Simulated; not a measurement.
**GaC (quartet): inputs that go wrong at distance C1–Ga2 = 1.834 Å**

3 inputs are run for GaC (quartet) as typed; the log has to tell whether the result can be used and what must change.

The runs use an electronic-structure code, Gaussian basis; the settings change from run to run.

21 further runs of the same task are left out: 2 for a known fault of the program, 15 that didn't finish, 4 set aside as unsound or not needed.

### Step 1. The geometry

The geometry derives from a PBE0/def2-TZVP stationary point (not a proven minimum). One bond is set to the value named and the two fragments are kept rigid. No spin-orbit coupling is included. The filled d shell of Ga may be among the frozen orbitals whatever the setting's name suggests; the logs give the count.

2 atoms, charge 0, spin multiplicity 4.

Atoms are counted from 1 here; the program's logs count them from 0.

Bond lengths: C1–Ga2 1.834 Å.

### Step 2. Attempt 1

in.yaml reads:

```yaml
crystal:
  periodic: [false, false, false]
  atoms:
    - {symbol: C, position_ang: [0.000000, 0.000000, 0.000000]}
    - {symbol: Ga, position_ang: [0.000000, 0.000000, 1.834000]}
basis:
  gaussian: {orbitals: cc-pVDZ, fitting: {mean_field: def2-universal-jkfit}}
magnetization: {spin_polarized: false, initial_magnetization: 3}
correlation: {method: mp2, frozen_orbitals: {C: 9}}
output: {forces: true}
```

Command:

```console
$ dft run in.yaml --threads 1 --pin off --events-out ev --progress --plain --max-ram 2393MiB
```

What it wrote:

```text
Functional definition: HF
  name "HF"
  cite "Fock, Z. Phys. 61, 126 (1930) doi:10.1007/BF01340294"
  parent pbe
  exchange = exact_x
  correlation = 0
Error: "frozen_orbitals" has no count for Ga
```

Run time: 0.03 s. Hardware: 1 thread of Arm Neoverse V2, shared host.

Diagnosis: The run was refused. The frozen-orbital counts are incomplete or too large. Fix: leave frozen_orbitals out, or give each element a count that its core has.

### Step 3. Attempt 2

in.yaml reads:

```yaml
crystal:
  periodic: [false, false, false]
  atoms:
    - {symbol: C, position_ang: [0.000000, 0.000000, 0.000000]}
    - {symbol: Ga, position_ang: [0.000000, 0.000000, 0.970553]}
basis:
  gaussian: {orbitals: cc-pVDZ}
magnetization: {spin_polarized: false, initial_magnetization: 3}
correlation: {method: mp2, electrons: outside_noble_gas}
scf: {lower_state_search: light}
```

Launched as before.

What it wrote:

```text
Functional definition: HF
  name "HF"
  cite "Fock, Z. Phys. 61, 126 (1930) doi:10.1007/BF01340294"
  parent pbe
  exchange = exact_x
  correlation = 0
467 factors; integrals over basis functions are off by at most 6.5e-4 eV
mean field evaluation 1: about -53312.7985 eV, gradient 2.3e1 eV
mean field evaluation 2: about -53313.0680 eV, gradient 2.3e1 eV
mean field evaluation 4: about -53314.6508 eV, gradient 1.9e0 eV
mean field evaluation 8: about -53314.6765 eV, gradient 1.9e-1 eV
mean field evaluation 16: about -53314.5741 eV, gradient 4.5e0 eV
mean field -53314.67698981 eV, -1959.2782413897 hartree, gradient 9.8e-6 eV, S^2 3.750000; 2 other end points of the search recorded, 0 dependent functions left out
mean field evaluation 32: about -53314.8089 eV, gradient 4.1e-1 eV
15 core orbitals not correlated: weight in the atoms' cores, before any rotation towards them, 0.966 or more for the frozen orbitals, at most 0.014 for the correlated occupied ones
reference -53314.67698981 eV, -1959.2782413897 hartree; 5, 2 occupied and 21, 24 virtual orbitals, 467 factors
second order -2.70733646 eV of doubles, -0.06980148 eV of singles
Total energy: -53317.45412775 eV, -1959.3802993263 hartree
```

It took 0.51 s on 1 thread of Arm Neoverse V2, shared host.

What is wrong: The run converged, which proves nothing about the input. The coordinates are scaled by the bohr-ångström factor. The shortest distance is 0.97 Å, against 1.83 Å in the geometry of step 1. Its energy belongs to another geometry. Fix: restore the coordinates in ångström.

### Step 4. Attempt 3

in.yaml reads:

```yaml
crystal:
  periodic: [false, false, false]
  atoms:
    - {symbol: C, position_ang: [0.000000, 0.000000, 0.000000]}
    - {symbol: Ga, position_ang: [0.000000, 0.000000, 1.834000]}
basis:
  gaussian: {orbitals: def2-SVPD}
magnetization: {spin_polarized: false, initial_magnetization: 3}
correlation: {method: sc_nevpt2, electrons: outside_noble_gas, active_space: {window: {electrons: 5, orbitals: 5}, states: [{multiplicity: 4, weights: [1, 1]}], root: 2}}
```

Same command.

What it wrote:

```text
Error: the active space averages no state 2, counted from zero
```

Run time: 0.03 s. Hardware: 1 thread of Arm Neoverse V2, shared host.

What is wrong: The run was refused. The root asked for lies beyond the states averaged. Fix: average more states or name a lower root.

### Step 5. How the runs ended

| attempt | level | ended | cause | time |
| --- | --- | --- | --- | --- |
| 1 | MP2 on ROHF/cc-pVDZ | refused | the frozen-orbital counts are incomplete or too large | 0.03 s |
| 2 | MP2 on ROHF/cc-pVDZ | converged | the coordinates are scaled by the bohr-ångström factor | 0.51 s |
| 3 | NEVPT2(5,5)/def2-SVPD | refused | the root asked for lies beyond the states averaged | 0.03 s |

2 refused, 1 converged. The input that converges on a wrong geometry or spin is the dangerous one: no error points at it, so geometry and ⟨S²⟩ have to be checked.
